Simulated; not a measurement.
# TiB: stress in a strained cell

Aim: deform TiB (z strained by +1.5 % at fixed volume) and compute stress, forces and field gradients with LAPW, PAW and all-electron datasets made for the crystal.

Method: DFT PBE, scalar-relativistic.

1 further run of the same task is left out (it didn't finish). Runs told in other sessions of the task aren't counted.

### 1 The system as given

It takes space group F-43m (No. 216, cubic). The conventional cell has a = 4.202 Å, b = 4.202 Å, c = 4.202 Å, α = 90.00°, β = 90.00°, γ = 90.00°. Around Ti (site symmetry -43m) lie 4 B at 1.82 Å. Around B (site symmetry -43m) lie 4 Ti at 1.82 Å.

Structure file:

```
CELL_PARAMETERS angstrom
0.00000 2.10100 2.10100
2.10100 0.00000 2.10100
2.10100 2.10100 0.00000
ATOMIC_POSITIONS crystal
Ti 0.75000 0.75000 0.75000
B 0.00000 0.00000 0.00000
```

Atoms are numbered in the order of the input: Ti1, B2.

### 2 After the deformation

Space group F-43m before, I-4m2 after.

### 3 Full-potential LAPW

Input file input.yaml:

```yaml
crystal:
  lattice:
    - [0.0, 2.0854175847, 2.132515]
    - [2.0854175847, 0.0, 2.132515]
    - [2.0854175847, 2.0854175847, 0.0]
  atoms:
    - { symbol: Ti, position: [0.75, 0.75, 0.75] }
    - { symbol: B, position: [0.0, 0.0, 0.0] }
kpoints:
  mp_grid: { grid: [13, 13, 13] }
scf:
  occupations: { method: fermi_dirac, width: 0.05 }
hamiltonian:
  xc: pbe
  pseudopotentials: { kind: all_electron, lapw: { basis_error: 0.00025 } }
output:
  forces: true
  stress: true
  eigenvalues: true
```

Command:

```sh
$ dft run input.yaml --threads 1 --pin off --max-ram 2048MiB --backend cpu --events-out ev --progress --plain --runs-dir out
```

Output, shortened:

```text
LAPW: plane waves up to 11.149 Å⁻¹, error target 2.5e-4 eV per atom; small_component_spin mean_spin; B in spheres of 0.775 Å, 5 of its electrons in bands, Dirac shells []; Ti in spheres of 1.045 Å, 20 of its electrons in bands, Dirac shells []
[...]
Pseudopotentials: kind: all_electron
Pseudopotential: Ti, LAPW, valence charge 20, Koelling and Harmon's equation, gaussian nucleus
Pseudopotential: B, LAPW, valence charge 5, Koelling and Harmon's equation, gaussian nucleus
Functional definition: PBE
[...]
Crystal: 2 atoms, lattice volume = 18.548 Å³
Basis set: ecut = 473.549896485693 eV, 427 PW (Γ), exchange–correlation at level 2
Bands: 17, of which v1, the nominal top of the filled ones, is band 13 counted from 1 (12 counted from 0)
Symmetry: 8 space group operations
Space group: I-4m2 (ITA 119), of the structure as read, at distance tolerance 2.6e-5 Å
k-points: 196 of 2197 (time reversal used)
[...]
SCF iter   1: F=—  HF=-23906.419349 eV  |F-HF|=—  |Δ(HF+E_count)|=         —  Δρ=1.36e-1  dr2=3.98e0  ethr=1.59e-2  ⟨swp⟩=2.0  Hψ=22328  notcnv=0
[...]
the basis was enlarged: its passes take 543.2 KiB over the memory plan, 1 of 1 planned eigensolver slots
[...]
SCF iter   7: F=-23905.022512 eV  HF=-23905.022512 eV  |F-HF|=1.83e-8  |Δ(HF+E_count)|=   5.29e-7  Δρ=1.21e-5  dr2=2.41e-8  ethr=8.15e-9  ⟨swp⟩=2.7  Hψ=9499  notcnv=0
[...]
SCF converged after 7 iterations
Free energy (F): -23905.022512 eV
[...]
E sigma→0 (E₀):  -23905.018788 eV
Entropy (-TS):   -0.007449 eV (-3.725 meV/atom)
Fermi energy:    15.790079 eV
[...]
--- Forces (eV/Å), atoms counted from 1 ---
  atom   1  Ti     0.00000000     0.00000000     0.00000000
  atom   2  B     -0.00000000    -0.00000000    -0.00000000
[...]
--- Stress (GPa, compression-positive) ---
      118.123029      -0.000000       0.000000
       -0.000000     118.123029      -0.000000
        0.000000      -0.000000     123.277661
  P = ⅓ Tr σ = 119.8412 GPa (1198.412 kbar)
--- Band table (eV; the first three rows and the last of 196) ---
  k-point 0: bands = ["-512.3977", "-419.6851", "-419.6851", "-419.6832", "-155.2244", "-38.9607", "-15.1161", "-15.0938", "-15.0938", "6.8858", "13.8261", "13.9082", "13.9082", "18.9867", "19.2523", "28.0914", "28.3431"]
[...]
```

Run time: 60 s. Hardware: 1 thread of Arm Neoverse V2, shared host; peak memory 0.55 GiB.

Read from it: pressure 119.84 GPa; no gap.

### 4 PAW with frozen cores

input.yaml, as its differences from that of step 3:

```diff
@@ -14,3 +14,3 @@
   xc: pbe
-  pseudopotentials: { kind: all_electron, lapw: { basis_error: 0.00025 } }
+  pseudopotentials: { kind: paw }
 output:
@@ -19 +19,6 @@
   eigenvalues: true
+  efg: { contact_densities: true }
+  write_density: true
+  write_potential: true
+  elf: true
+  volumetric_format: npy
```

Command:

```sh
$ dft run input.yaml --threads 1 --pin off --max-ram 2048MiB --backend cpu --events-out ev --progress --plain --runs-dir out
```

Output, shortened:

```text
[...]
Pseudopotentials: kind: paw
Pseudopotential: Ti, paw, valence charge 12, recommended cutoff 420 eV (normal)
Pseudopotential: B, paw, valence charge 3, recommended cutoff 420 eV (normal)
Functional definition: PBE
[...]
Crystal: 2 atoms, lattice volume = 18.548 Å³
Basis set: ecut = 420 eV, 339 PW (Γ), exchange–correlation on 40×40×40 points (8 copies of the dense FFT grid, shifted against one another)
Bands: 12, of which v1, the nominal top of the filled ones, is band 8 counted from 1 (7 counted from 0)
Symmetry: 8 space group operations
Space group: I-4m2 (ITA 119), of the structure as read, at distance tolerance 2.6e-5 Å
k-points: 196 of 2197 (time reversal used)
[...]
SCF iter   1: F=—  HF=-2651.088425 eV  |F-HF|=—  |Δ(HF+E_count)|=         —  Δρ=9.38e-3  dr2=1.66e-2  ethr=1.77e-3  ⟨swp⟩=4.7  Hψ=11622  notcnv=0
[...]
Fermi energy:    15.269138 eV
[...]
--- Forces (eV/Å), atoms counted from 1 ---
  atom   1  Ti     0.00000000     0.00000000     0.00000000
  atom   2  B     -0.00000000     0.00000000     0.00000000
[...]
--- Stress (GPa, compression-positive) ---
      118.132908       0.000000      -0.000000
        0.000000     118.132908       0.000000
        0.000000       0.000000     123.290288
  P = ⅓ Tr σ = 119.8520 GPa (1198.520 kbar)
--- PAW observables at the nuclei: V_zz in 10²¹ V/m², potentials from the cell's mean, atoms counted from 1 ---
  atom   1  Ti V_zz =    -0.417428   η = 0.0000   by run symmetry: allowed
            electrostatic potential = -2535.979664 V   contact ρ = 56793.133900 e/Å³
  atom   2  B  V_zz =    -0.008919   η = 0.0000   by run symmetry: allowed
            electrostatic potential = -335.206083 V   contact ρ = 491.686270 e/Å³
--- Band table (eV; the first three rows and the last of 196) ---
  k-point 0: bands = ["-39.4811", "-15.6344", "-15.6121", "-15.6121", "6.3688", "13.3058", "13.3877", "13.3877", "18.4652", "18.7310", "27.5633", "27.8196"]
[...]
```

Wall time 7.2 s (1 thread of Arm Neoverse V2, shared host); peak memory 0.37 GiB.

In short: pressure 119.85 GPa; no gap; Vzz Ti1 -0.42 (η = 0.00), B2 -0.01 (η = 0.00) (10²¹ V/m²).

The fields are shown in the conventional cell of this run's space group, carried over from its grid by interpolation.

Density in a lattice plane of the grid's cell (edges 2.95 and 4.27 Å, at 0.000 of the third edge), which holds Ti and B.

Ten even steps from '0' (0.13 e/Å³) to '9' (10.26 e/Å³):
```
0000000000000000
0000011222110000
0000124565421000
0000136898631000
0000147999741000
0000136898631000
0000024565420000
0000001222100000
0000000000000000
0000000000000000
0000000000000000
0000000000000000
0000000000000000
0000000000000000
0000000000000000
0000000000000000
0000000000000000
0000000000000000
0000000000000000
0000000000000000
```
Columns run along the first of these edges and rows up along the second, over one cell in 16 and 20 even steps from the bottom left corner. Atoms in the plane (fractional): Ti at (0.50, 0.75), B at (0.00, 0.00).

ELF in the same plane.

Ten even steps from ' ' (0.01) to '@' (0.77):
```
  ..==##**==::::::::::==**##==..
==++##**++==++++**++++==++**##++
@@%%##++++**##**++******++++##%%
@@%%++==++****--..--****++==++%%
%%**----++##++..  ..++##++----**
++--::--**%%##==..==##%%**--::--
--::..::==##%%##++##%%##==::..::
::::....::==++********==::....::
::::........::::::::::........::
--::::::....          ....::::::
::::::::::::..........::::::::::
::::::::::::::::::::::::::::::::
------::::::::::::::::::::::----
++++==----::::::::::::::----==++
%%####**++----::::::----++**####
@@@@@@%%##++==--::--==++##%%@@@@
@@@@@@@@@@##++--::--++##@@@@@@@@
==++%%@@@@%%**--::--**%%@@@@%%++
  ..++%%@@%%++::..::++%%@@%%==..
    --##%%**--..  ..--**%%##--  
```
Columns run along the first of these edges and rows up along the second, over one cell in 16 and 20 even steps from the bottom left corner. Atoms in the plane (fractional): Ti at (0.50, 0.75), B at (0.00, 0.00).

Both are smooth fields of the valence electrons: close to the nuclei they are not physical.

The highest ELF values outside the cores: 0.79 beside B, off the lines to its neighbours, 0.9 Å from B.

### 5 Datasets made for this crystal

input.yaml, as its differences from that of step 4:

```diff
@@ -14,3 +14,3 @@
   xc: pbe
-  pseudopotentials: { kind: paw }
+  pseudopotentials: { kind: all_electron, datasets: crystal }
 output:
@@ -20,5 +20 @@
   efg: { contact_densities: true }
-  write_density: true
-  write_potential: true
-  elf: true
-  volumetric_format: npy
```

Command:

```sh
$ dft run input.yaml --threads 1 --pin off --max-ram 2048MiB --backend cpu --events-out ev --progress --plain --runs-dir out
```

Output, shortened:

```text
[...]
Pseudopotentials: kind: all_electron
Pseudopotential: Ti, paw, valence charge 12, recommended cutoff 440 eV (normal), Koelling and Harmon's equation, gaussian nucleus
Pseudopotential: B, paw, valence charge 5, recommended cutoff 440 eV (normal), Koelling and Harmon's equation, gaussian nucleus
Functional definition: PBE
[...]
Crystal: 2 atoms, lattice volume = 18.548 Å³
Basis set: ecut = 440 eV, 371 PW (Γ), exchange–correlation on 48×48×48 points (8 copies of the dense FFT grid, shifted against one another)
Bands: 12, of which v1, the nominal top of the filled ones, is band 8 counted from 1 (7 counted from 0)
Symmetry: 8 space group operations
Space group: I-4m2 (ITA 119), of the structure as read, at distance tolerance 2.6e-5 Å
k-points: 196 of 2197 (time reversal used)
[...]
  atom   1  Ti     0.00000000    -0.00000000     0.00000000
  atom   2  B     -0.00000000    -0.00000000     0.00000000
[...]
--- Stress (GPa, compression-positive) ---
      118.129650      -0.000000       0.000000
        0.000000     118.129650       0.000000
        0.000000       0.000000     123.284742
  P = ⅓ Tr σ = 119.8480 GPa (1198.480 kbar)
  It holds what live shells' own plane waves past their cutoff add
--- PAW observables at the nuclei: V_zz in 10²¹ V/m², potentials from the cell's mean, atoms counted from 1 ---
  atom   1  Ti V_zz =    -0.405830   η = 0.0000   by run symmetry: allowed
            electrostatic potential = -2535.858362 V   contact ρ = 56840.406127 e/Å³
  atom   2  B  V_zz =    -0.008399   η = 0.0000   by run symmetry: allowed
            electrostatic potential = -334.912383 V   contact ρ = 491.726908 e/Å³
--- Band table (eV; the first three rows and the last of 196) ---
  k-point 0: bands = ["-38.9606", "-15.1159", "-15.0937", "-15.0937", "6.8858", "13.8261", "13.9083", "13.9083", "18.9868", "19.2523"]
[...]
```

Wall time 23 s (1 thread of Arm Neoverse V2, shared host); peak memory 0.63 GiB.

Result: pressure 119.85 GPa; no gap; Vzz Ti1 -0.41 (η = 0.00), B2 -0.01 (η = 0.00) (10²¹ V/m²).

### 6 Side by side

Stress (GPa, compression positive):

```csv
method,xx,yy,zz,yz,xz,xy
LAPW,118.12,118.12,123.28,0.00,0.00,0.00
PAW,118.13,118.13,123.29,0.00,0.00,0.00
crystal datasets,118.13,118.13,123.28,0.00,0.00,0.00
```

| method | pressure (GPa) | Vzz Ti1 (10²¹ V/m²) | Vzz B2 (10²¹ V/m²) | SCF cycles, by the record's count | time |
| --- | --- | --- | --- | --- | --- |
| LAPW | 119.84 | – | – | 7 | 60 s |
| PAW | 119.85 | -0.42 | -0.01 | 6 | 7.2 s |
| crystal datasets | 119.85 | -0.41 | -0.01 | 8 | 23 s |

### 7 Outcome

```
                                 quantity                                                 value
                                 pressure  LAPW 119.84, PAW 119.85, crystal datasets 119.85 GPa
largest shear or deviatoric stress (LAPW)                                              3.44 GPa
```

The largest part of the stress beyond the pressure is 3.44 GPa in size, in the zz component; the atoms are carried along and not relaxed. No run of the undeformed cell stands beside it, so pressure and stress hold what the given cell had before the change, as far as its symmetry allows. PAW: stress within 0.02 GPa of LAPW. Crystal datasets: stress within 0.01 GPa of LAPW.
